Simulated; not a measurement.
**(HBe-mu-Br)2 (Be₂H₂Br₂): single points with varied inputs**

Aim: run (HBe-mu-Br)2 (Be₂H₂Br₂) under a spread of inputs, and see what each costs and gives.

Program: an electronic-structure code, Gaussian basis. Level of theory: the settings change from run to run. These are calculated values, not measurements.

**1. The geometry**

The structure was relaxed beforehand with B3LYP-D4 in a triple-zeta def2 set.

6 atoms, charge 0, spin multiplicity 1.

Atoms are counted from 1 here; the program's logs count them from 0.

Bond lengths: Be1–H2 1.327 Å, Be1–Br3 2.177 Å, Be1–Br6 2.177 Å, Br3–Be4 2.177 Å, Be4–H5 1.327 Å, Be4–Br6 2.177 Å. Angles: H2–Be1–Br3 129.3°, H2–Be1–Br6 129.4°, Br3–Be1–Br6 101.3°, Be1–Br3–Be4 78.7°, Br3–Be4–H5 129.4°, Br3–Be4–Br6 101.3°, H5–Be4–Br6 129.3°, Be1–Br6–Be4 78.7°.

**2. B2GP-PLYP/STO-3G**

Options: charge +1, multiplicity 2.

in.yaml reads:

```yaml
crystal:
  periodic: [false, false, false]
  atoms:
    - {symbol: Be, position_ang: [0.678108, -0.389863, -1.137366]}
    - {symbol: H, position_ang: [1.342194, -0.760309, -2.224709]}
    - {symbol: Br, position_ang: [-0.226102, 1.532166, -0.659992]}
    - {symbol: Be, position_ang: [-0.680102, 0.389174, 1.136401]}
    - {symbol: H, position_ang: [-1.321452, 0.767497, 2.234639]}
    - {symbol: Br, position_ang: [0.207354, -1.538655, 0.651016]}
basis:
  gaussian: {orbitals: STO-3G}
total_charge: 1
magnetization: {spin_polarized: true, initial_magnetization: 1}
hamiltonian: {xc: {name: B2GP-PLYP}}
```

Started as:

```
$ dft run in.yaml --threads 4 --pin off --events-out ev --progress --plain --max-ram 3916MiB
```

The program printed:

```text
Functional definition: B2GP-PLYP
  name "B2GP-PLYP"
  cite "Karton, Tarnopolsky, Lamère, Schatz & Martin, J. Phys. Chem. A 112, 12868 (2008) doi:10.1021/jp801805p"
  cite "Becke, Phys. Rev. A 38, 3098 (1988) doi:10.1103/PhysRevA.38.3098"
  cite "Lee, Yang & Parr, Phys. Rev. B 37, 785 (1988) doi:10.1103/PhysRevB.37.785"
  parameter a = 0.65
  parameter c = 0.36
  exchange = (1 - a)*b88_x + a*exact_x
  correlation = (1 - c)*lyp_c + c*(mp2_os + mp2_ss)
497 factors; integrals over basis functions are off by at most 1.2e-3 eV
mean field evaluation 1: about -139354.1145 eV, gradient 8.9e0 eV
mean field evaluation 2: about -139354.4280 eV, gradient 9.5e0 eV
mean field evaluation 4: about -139355.6475 eV, gradient 9.4e-1 eV
mean field evaluation 8: about -139355.6828 eV, gradient 7.3e-2 eV
mean field evaluation 16: about -139355.6830 eV, gradient 4.4e-4 eV
mean field evaluation 32: about -139355.6597 eV, gradient 1.1e0 eV
mean field -139355.68302491 eV, -5121.2268924908 hartree, gradient 7.2e-6 eV, S^2 0.768304; 6 other end points of the search recorded, 0 dependent functions left out
18 core orbitals not correlated: weight in the atoms' cores, before any rotation towards them, 1.000 or more for the frozen orbitals, at most 0.000 for the correlated occupied ones
reference -139355.68311975 eV, -5121.2268959762 hartree; 22, 21 occupied and 8, 9 virtual orbitals, 497 factors
second order -2.58666222 eV of doubles, -0.00000000 eV of singles
Total energy: -139356.61431815 eV, -5121.2611168862 hartree
```

It took 4.9 s on 4 threads of Intel Xeon at 2.50GHz, shared host.

⟨S²⟩ 0.768.

**3. wB97/aug-cc-pVDZ**

Set apart from the defaults: relativity set to none.

in.yaml, as its differences from that of step 2:

```diff
@@ -10,5 +10,5 @@
 basis:
-  gaussian: {orbitals: STO-3G}
-total_charge: 1
-magnetization: {spin_polarized: true, initial_magnetization: 1}
-hamiltonian: {xc: {name: B2GP-PLYP}}
+  gaussian: {orbitals: aug-cc-pVDZ}
+hamiltonian: {xc: {name: wB97}, pseudopotentials: {relativity: none}}
+scf: {omitted_lower_state_checks: [starts]}
+output: {forces: true}
```

The command is unchanged.

The program printed, shortened:

```text
Functional definition: wB97
  name "wB97"
  cite "Chai & Head-Gordon, J. Chem. Phys. 128, 084106 (2008) doi:10.1063/1.2834918"
  cite "Becke, J. Chem. Phys. 107, 8554 (1997) doi:10.1063/1.475007"
[...]
  # The coefficients of nought are those of the uniform gas.
[...]
      + integral(e_c_pw_opposite_spin*poly(b97_u_opposite, 1, cos1, cos2, cos3, cos4))
[...]
1372 factors; their error is unknown
618 factors; integrals over basis functions are off by at most 3.4e-5 eV
[...]
mean field -140937.95240635 eV, -5179.3742197582 hartree, gradient 2.2e-5 eV, S^2 0.000000; 0 other end points of the search recorded, 0 dependent functions left out
[...]
reference -140937.95238730 eV, -5179.3742190580 hartree; 40, 40 occupied and 96, 96 virtual orbitals, 1372 factors
Total energy: -140937.95238730 eV, -5179.3742190580 hartree
Atom 0 at     0.678108    -0.389863    -1.137366 Å, force    -0.089189     0.049967     0.146506 eV/Å
Atom 1 at     1.342194    -0.760309    -2.224709 Å, force     0.086240    -0.049661    -0.144783 eV/Å
Atom 2 at    -0.226102     1.532166    -0.659992 Å, force     0.011357    -0.069354     0.030492 eV/Å
Atom 3 at    -0.680102     0.389174     1.136401 Å, force     0.086566    -0.050858    -0.147503 eV/Å
Atom 4 at    -1.321452     0.767497     2.234639 Å, force    -0.086578     0.049449     0.144443 eV/Å
Atom 5 at     0.207354    -1.538655     0.651016 Å, force    -0.008397     0.070458    -0.029156 eV/Å
Dipole moment:    -0.005457    -0.001884    -0.002625 e Å
Checks for a lower state left out: starts
```

Wall time 8 s (4 threads of Intel Xeon at 2.50GHz, shared host).

Largest force 0.179 eV/Å, dipole 0.03 D.

**4. wB97M-V/6-31G***

Set apart from the defaults: multiplicity 3, a point charge of -1.00 e beside it.

in.yaml, as its differences from that of step 3:

```diff
@@ -10,5 +10,5 @@
 basis:
-  gaussian: {orbitals: aug-cc-pVDZ}
-hamiltonian: {xc: {name: wB97}, pseudopotentials: {relativity: none}}
-scf: {omitted_lower_state_checks: [starts]}
+  gaussian: {orbitals: "6-31G*", point_charges: [{charge: -1.00, position_ang: [4.872, 0.577, 0.013]}]}
+magnetization: {spin_polarized: true, initial_magnetization: 2}
+hamiltonian: {xc: {name: wB97M-V}}
 output: {forces: true}
```

Launched as before.

The program printed:

```text
Functional definition: wB97M-V
  name "wB97M-V"
  cite "Mardirossian & Head-Gordon, J. Chem. Phys. 144, 214110 (2016) doi:10.1063/1.4952647"
  cite "Becke, J. Chem. Phys. 107, 8554 (1997) doi:10.1063/1.475007"
  cite "Vydrov & Van Voorhis, J. Chem. Phys. 133, 244103 (2010) doi:10.1063/1.3521275"
  # Of w^i u^j: cxij and so on, Table III.
  parameter omega = 0.3/bohr
  parameter cx = 0.15
  parameter cx01 = 1.007
  parameter cx10 = 0.259
  parameter css00 = 0.443
  parameter css04 = -1.437
  parameter css10 = -4.535
  parameter css20 = -3.390
  parameter css43 = 4.278
  parameter cos00 = 1.000
  parameter cos10 = 1.358
  parameter cos20 = 2.924
  parameter cos21 = -8.812
  parameter cos60 = -1.390
  parameter cos61 = 9.142
  parameter b = 6.0
  parameter c = 0.01
  gx(w, u) = 1 - cx + cx01*u + cx10*w
  gss(w, u) = css00 + css04*u^4 + css10*w + css20*w^2 + css43*w^4*u^3
  gos(w, u) = cos00 + cos10*w + (cos20 + cos21*u)*w^2 + (cos60 + cos61*u)*w^6
  exchange = spin_sum(e_x_unif_sr(omega)*gx(b97_w, b97_u_x)) + cx*exact_x_sr(omega) + exact_x_lr(omega)
  correlation = spin_sum(e_c_pw_mod_same_spin*gss(b97_w, b97_u_same))
      + integral(e_c_pw_mod_opposite_spin*gos(b97_w_opposite, b97_u_opposite)) + vv10(b, c)
1008 factors; integrals over basis functions are off by at most 5.6e-4 eV
230 factors; integrals over basis functions are off by at most 1.0e-5 eV
mean field evaluation 1: about -140897.6897 eV, gradient 1.3e1 eV
mean field evaluation 2: about -140898.9537 eV, gradient 1.1e1 eV
mean field evaluation 4: about -140900.1198 eV, gradient 1.8e0 eV
mean field evaluation 8: about -140900.4135 eV, gradient 3.6e-1 eV
mean field evaluation 16: about -140900.4191 eV, gradient 2.5e-3 eV
mean field evaluation 32: about -140899.5461 eV, gradient 6.8e0 eV
mean field -140900.41907406 eV, -5177.9948952375 hartree, gradient 5.6e-6 eV, S^2 2.004248; 4 other end points of the search recorded, 0 dependent functions left out
the calculation of the forces begins
reference -140900.41911403 eV, -5177.9948967064 hartree; 41, 39 occupied and 63, 65 virtual orbitals, 1008 factors
Total energy: -140900.41911403 eV, -5177.9948967064 hartree
Atom 0 at     0.678108    -0.389863    -1.137366 Å, force     0.066169     0.309402     0.735245 eV/Å
Atom 1 at     1.342194    -0.760309    -2.224709 Å, force    -0.149157    -0.099565    -0.194297 eV/Å
Atom 2 at    -0.226102     1.532166    -0.659992 Å, force    -0.107595     0.146548     0.171952 eV/Å
Atom 3 at    -0.680102     0.389174     1.136401 Å, force     1.309301    -1.001706    -2.779513 eV/Å
Atom 4 at    -1.321452     0.767497     2.234639 Å, force    -0.940806     0.650587     1.843623 eV/Å
Atom 5 at     0.207354    -1.538655     0.651016 Å, force    -0.089098     0.009185     0.232698 eV/Å
Dipole moment:     0.134340     0.109097     0.232449 e Å
```

Wall time 25 s (4 threads of Intel Xeon at 2.50GHz, shared host); peak memory 0.57 GiB.

Largest force 3.232 eV/Å, dipole 1.39 D, ⟨S²⟩ 2.004.

**5. The runs in one table**

```
           level  charge  multiplicity               geometry  functions  energy (eV)   time
B2GP-PLYP/STO-3G       1             2                relaxed         48  -139356.614  4.9 s
wB97/aug-cc-pVDZ       0             1                relaxed        136  -140937.952    8 s
  wB97M-V/6-31G*       0             3  relaxed, point charge        104  -140900.419   25 s
```

**6. Results**

```
quantity                    value
    runs                        3
quickest  B2GP-PLYP/STO-3G, 4.9 s
 slowest     wB97M-V/6-31G*, 25 s
```

**Reading.** The runs differ in state or geometry as well as level, so their energies can't be set against each other. Run time spans a factor of 5, from B2GP-PLYP/STO-3G to wB97M-V/6-31G*. The jobs differ in tasks and options as well as level. At the B3LYP-D4/def2-TZVP geometry and in the same state, runs without warnings or point charges leave forces up to 0.18 eV/Å (wB97/aug-cc-pVDZ).
